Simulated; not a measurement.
# LiPb: response properties, part 2 of 2

Aim: for LiPb, relax the cell, tighten the relaxation for response calculations, get the zone-centre modes and get the elastic tensor.

DFT LDA, scalar-relativistic, plane waves, PAW.

**5. Phonons at the zone centre**

The input, input.yaml:

```yaml
crystal:
  lattice:
    - [3.4657369883, 0.0, 0.0]
    - [0.0, 3.4657369883, 0.0]
    - [0.0, 0.0, 3.4657369883]
  atoms:
    - { symbol: Li, position: [0.5, 0.5, 0.5] }
    - { symbol: Pb, position: [0.0, 0.0, 0.0] }
basis:
  ecutwfc: 420
kpoints:
  mp_grid: { grid: [12, 12, 12] }
hamiltonian:
  xc: lda
scf:
  occupations: { method: fermi_dirac, width: 0.15 }
output:
  eigenvalues: true
phonons:
  method: dfpt
  eigenvectors: true
```

The run is started by

```
$ dft run input.yaml --threads 1 --pin off --max-ram 2560MiB --backend cpu --events-out ev --progress --plain --runs-dir out
```

The log of the run:

```text
Warning: RAYON_NUM_THREADS=1 ignored (pool sized by the plan → 1); use --threads N
Engine: dft, x86_64-unknown-linux-gnu
Pseudopotentials: kind: paw
Pseudopotential: Li, paw, valence charge 3, recommended cutoff 420 eV (normal), Li.paw
Pseudopotential: Pb, paw, valence charge 14, recommended cutoff 420 eV (normal), Pb.paw
Functional definition: SPW92
  exchange = slater_x
  correlation = pw_c
Crystal: 2 atoms, lattice volume = 41.628 Å³
Basis set: ecut = 420 eV, 799 PW (Γ), exchange–correlation on 48×48×48 points (8 copies of the dense FFT grid, shifted against one another)
Bands: 13, of which v1, the nominal top of the filled ones, is band 9 counted from 1 (8 counted from 0)
Symmetry: 48 space group operations
k-points: 196 of 1728 (irreducible under 8 space group operations, time reversal used)
Non-local potential: Li, projectors of the file, l = 0: 3, l = 1: 2, l = 2: 1
Non-local potential: Pb, projectors of the file, l = 0: 2, l = 1: 2, l = 2: 2, l = 3: 2
PAW form: soft (Blöchl's): semilocal exchange-correlation on the pseudo side does not see the compensation charge
PAW frozen core: Pb, regenerated for the run's functional, and the local potential with it (the file was generated under x = pbe(κ = 0.804, μ = 0.2195149727645171), c = pbe(β = 0.06672455060314922))
PAW one-centre angular grid: Li, 110 points (default); XC on 64 Gauss nodes
PAW one-centre angular grid: Pb, 590 points (default); XC on 64 Gauss nodes
Initial density: superposition of atomic densities (neutral atoms: chi_scale 0, normalization atom), corrected by the library's trained network
Initial wavefunctions: pseudopotential atomic-orbital guess
Functional: x = slater, c = lda
SCF iter   1: F=—  HF=-11804.677375 eV  |F-HF|=—  |Δ(HF+E_count)|=         —  Δρ=5.63e-3  dr2=6.47e-3  ethr=1.77e-3  ⟨swp⟩=5.6  Hψ=13984  notcnv=0
preconditioner: auto → none  [metal: Δε(μ)=0.040 eV  Ē_g=18.005 eV  σ=0.150 eV  W_gap=0.07  n_scr=6 (ndim 8)  ℏωp=22.3 eV  f_vac=0.000  D(μ)=0.76/eV (n_scr^D=6)  sad-step TF]
SCF iter   2: F=—  HF=-11804.672561 eV  |F-HF|=—  |Δ(HF+E_count)|=   4.81e-3  Δρ=2.77e-3  dr2=1.79e-3  ethr=3.81e-5  ⟨swp⟩=2.3  Hψ=4547  notcnv=0
SCF iter   3: F=—  HF=-11804.671199 eV  |F-HF|=—  |Δ(HF+E_count)|=   1.36e-3  Δρ=2.00e-4  dr2=1.04e-5  ethr=1.06e-5  ⟨swp⟩=2.1  Hψ=4204  notcnv=0
SCF iter   4: F=—  HF=-11804.671199 eV  |F-HF|=—  |Δ(HF+E_count)|=   2.03e-7  Δρ=8.03e-5  dr2=2.05e-6  ethr=6.13e-8  ⟨swp⟩=2.0  Hψ=3955  notcnv=0
SCF iter   5: F=—  HF=-11804.671199 eV  |F-HF|=—  |Δ(HF+E_count)|=   3.92e-7  Δρ=1.94e-5  dr2=7.04e-8  ethr=1.21e-8  ⟨swp⟩=2.0  Hψ=3939  notcnv=0
SCF iter   6: F=—  HF=-11804.671199 eV  |F-HF|=—  |Δ(HF+E_count)|=   1.37e-7  Δρ=1.57e-6  dr2=1.54e-9  ethr=4.14e-10  ⟨swp⟩=2.3  Hψ=3426  notcnv=0
SCF iter   7: F=—  HF=-11804.671199 eV  |F-HF|=—  |Δ(HF+E_count)|=  6.08e-10  Δρ=2.06e-7  dr2=1.19e-11  ethr=9.09e-12  ⟨swp⟩=2.4  Hψ=4005  notcnv=0
SCF iter   8: F=-11804.671199 eV  HF=-11804.671199 eV  |F-HF|=5.46e-12  |Δ(HF+E_count)|=  3.64e-12  Δρ=6.94e-9  dr2=2.47e-14  ethr=1.00e-12  ⟨swp⟩=5.9  Hψ=11379  notcnv=0
SCF 1 converged in 8 iterations: F = -11804.671199 eV  dr2 = 2.47e-14
DFPT response loops at Γ: preconditioner auto → Kerker (q_TF=auto, 2.350 Å⁻¹) (partly filled bands, converged f_vac=0.000); β = 1.00, the filter's whole step (`scf.mixing.beta` (0.50) is not read by the response loops under this deck's `scf.mixing.preconditioner`; to damp them name `kerker` or `kerker_dos`, under which they read `scf.mixing.beta`, and type it under 1.00, their step now; both keys bind the ground state too); Broyden in place of MSR1
SCF converged after 8 iterations
Free energy (F): -11804.671199 eV
Harris-Foulkes:  -11804.671199 eV  (|F-HF|=5.46e-12)
Internal energy: -11804.616271 eV  (E = F + TS)
E sigma→0 (E₀):  -11804.643735 eV
Entropy (-TS):   -0.054929 eV (-27.464 meV/atom)
Fermi energy:    8.710713 eV
--- Per-component energies (eV) ---
  E_band       = -133.353133
  E_kinetic    = 313.921511
  E_local      = -1206.802171  (includes V_loc(G=0)·N_el)
  E_nonlocal   = 320.456990
  E_hartree    = 468.924496
  E_xc         = -230.250913
  E_vxc        = -148.103146  (∫ρ·V_xc dr)
  E_paw        = -10122.519195  (= ΣΔE_a)
  E_vpaw       = -350.675378  (= ΣTr[D̂ρ^β])
  E_aug_tail   = 0.000061  (compensation charges beyond the density's cutoff)
  E_ewald      = -1348.269337
  E_core_change = -0.077714  (= ΣΔE_core)
  E_smearing   = -0.054929  (= −TS)
  E_closure    = -0.000000  (closes the sum)
  Σ components = -11804.671199   (vs F -11804.671199, Δ=0.00e0)
--- Band table (eV; the first three rows and the last of 196) ---
  k-point 0: bands = ["-36.9732", "-8.1951", "-8.1951", "-7.8928", "-7.8928", "-7.8928", "-2.1750", "10.9859", "10.9859", "10.9859", "14.7072", "15.4164", "15.4164"]
  k-point 1: bands = ["-36.9731", "-8.1939", "-8.1775", "-7.8993", "-7.8993", "-7.8923", "-2.1021", "10.1826", "11.0881", "11.0881", "14.8365", "15.4743", "16.2174"]
  k-point 2: bands = ["-36.9728", "-8.1905", "-8.1297", "-7.9169", "-7.9169", "-7.8907", "-1.8867", "8.6799", "11.3893", "11.3893", "14.8864", "15.6478", "18.0136"]
  k-point 195: bands = ["-36.9680", "-8.1022", "-8.1022", "-8.1022", "-7.7425", "-7.7425", "3.0391", "8.0181", "8.0181", "8.0181", "11.2333", "11.2333", "11.2333"]
--- Phonons (Γ-DFPT): 2 representative perturbations + reference, on 196 of 1728 k-points (Σ response iterations 7) ---
  k mesh reduced under 8 symmetry operations, with k and −k counted as one. Each operation leaves every solved perturbation unchanged. A smaller set is not used because it would not reduce the number of displacements times k-points to solve
  ASR residual: 3.956e-5 → 0.000e0 eV/Å²; symmetrization residual: 4.537e-7 eV/Å²
  ASR residual per site (eV/Å²): 5.86e-6 3.96e-5
  Γ frequencies (cm⁻¹): 0.00 0.00 0.00 257.31 257.31 257.31
  non-analytic LO–TO correction: not included (Born effective charges unavailable; polar crystals: no LO–TO splitting at Γ)
```

It took 24 s on 1 thread of Intel Xeon Platinum 8259CL at 2.50GHz (Skylake/Cascade Lake), shared host; peak memory 0.66 GiB.

The optical modes at Γ, the three translations left out (i: imaginary):

| cm⁻¹ | meV | modes |
| --- | --- | --- |
| 257 | 31.9 | 3 |

Displacements in the lowest optical mode (257 cm⁻¹), eigenvector over the root of the mass, scaled so that the longest move is 1. It is one member of a degenerate level, so its direction within the level is arbitrary.

| atom | x | y | z |
| --- | --- | --- | --- |
| Li1 | 0.00 | 0.00 | -1.00 |
| Pb2 | 0.00 | 0.00 | 0.03 |

**6. Elastic constants, atoms relaxed**

input.yaml: that of step 5 with these lines changed.

```diff
@@ -17,5 +17,7 @@
 output:
+  forces: true
+  stress: true
   eigenvalues: true
-phonons:
-  method: dfpt
-  eigenvectors: true
+elastic:
+  mode: relaxed_ion
+  amplitude: 0.005
```

The run is started by

```
$ dft run input.yaml --threads 1 --pin off --max-ram 2560MiB --backend cpu --events-out ev --progress --plain --runs-dir out
```

The log of the run, cut to the lines that bear on the results:

```text
Warning: RAYON_NUM_THREADS=1 ignored (pool sized by the plan → 1); use --threads N
band count auto-derived: 14 (N_el = 17.0; filled up to band 9; 13 by the electrons, moments and atoms)
[...]
[... 4 set-up lines as earlier in the session ...]
[...]
Crystal: 2 atoms, lattice volume = 41.628 Å³
Basis set: ecut = 420 eV, 799 PW (Γ)
Bands: 14, of which v1, the nominal top of the filled ones, is band 9 counted from 1 (8 counted from 0)
[... 2 set-up lines as earlier in the session ...]
k-points: 84 of 1728
[...]
SCF iter   1: F=—  HF=-11804.677392 eV  |F-HF|=—  |Δ(HF+E_count)|=         —  Δρ=5.63e-3  dr2=6.46e-3  ethr=1.77e-3  ⟨swp⟩=5.8  Hψ=6451  notcnv=0
[...]
     5.000e-3       0.2092      -11804.6710603       4   40100    840   relax 0 steps, max|allowed force component| 1.77e-30 eV/Å
     1.000e-2       0.4086      -11804.6706591       6   47222    844   relax 0 steps, max|allowed force component| 4.93e-31 eV/Å
  strain η (Voigt 23):  stress-route row diagonal C_44 = 17.93 GPa, energy-path curvature d²(F+E_count+ΔE)/dδ²/Ω₀ = 17.93 GPa
    cells at ±δ against ±2δ: C44 17.93 and 17.92 GPa, apart by 0.03 % of the column's largest entry
         δ    σ_23 (GPa)             F (eV)   n_scf  n_hpsi   n_pw
    -1.000e-2      -0.1792      -11804.6709641       8   90162    840   relax 0 steps, max|allowed force component| 1.77e-29 eV/Å
    -5.000e-3      -0.0896      -11804.6711391       4   62783    840   relax 0 steps, max|allowed force component| 1.97e-31 eV/Å
     5.000e-3       0.0896      -11804.6711391       4   61847    840   relax 0 steps, max|allowed force component| 3.94e-31 eV/Å
     1.000e-2       0.1792      -11804.6709641       5   68438    840   relax 0 steps, max|allowed force component| 1.61e-29 eV/Å
```

Run time: 53 s. Hardware: 1 thread of Intel Xeon Platinum 8259CL at 2.50GHz (Skylake/Cascade Lake), shared host; peak memory 0.52 GiB.

**7. What came out**

What follows sums up all 2 parts. Changes of volume or cell count from the first structure of part 1.

```
                                                               quantity                                                                      value
                                                           relaxed cell  a = 3.466 Å, b = 3.466 Å, c = 3.466 Å, α = 90.00°, β = 90.00°, γ = 90.00°
                                                   space group (0.01 Å)                                                            Pm-3m (No. 221)
                                                                 volume                                                              20.81 Å³/atom
formation energy (elements from runs with the same settings, not shown)                                                              -0.33 eV/atom
                                                     optical modes at Γ                                                                   257 cm⁻¹
                                            C11, C12, C44 (relaxed-ion)                                                             43, 38, 18 GPa
```

**Reading.** The cell shrank by 4.7 % in volume on relaxing. LDA usually gives cells that are too small. No zone-centre mode is imaginary. That tests stability at Γ alone. Stability against strain is too close to call: the least eigenvalue, 5.0 GPa, is small, and the k mesh of this metal was not tested. Spin-orbit coupling is left out for Pb. In a metal such response values depend on mesh and smearing, which were not converged here.
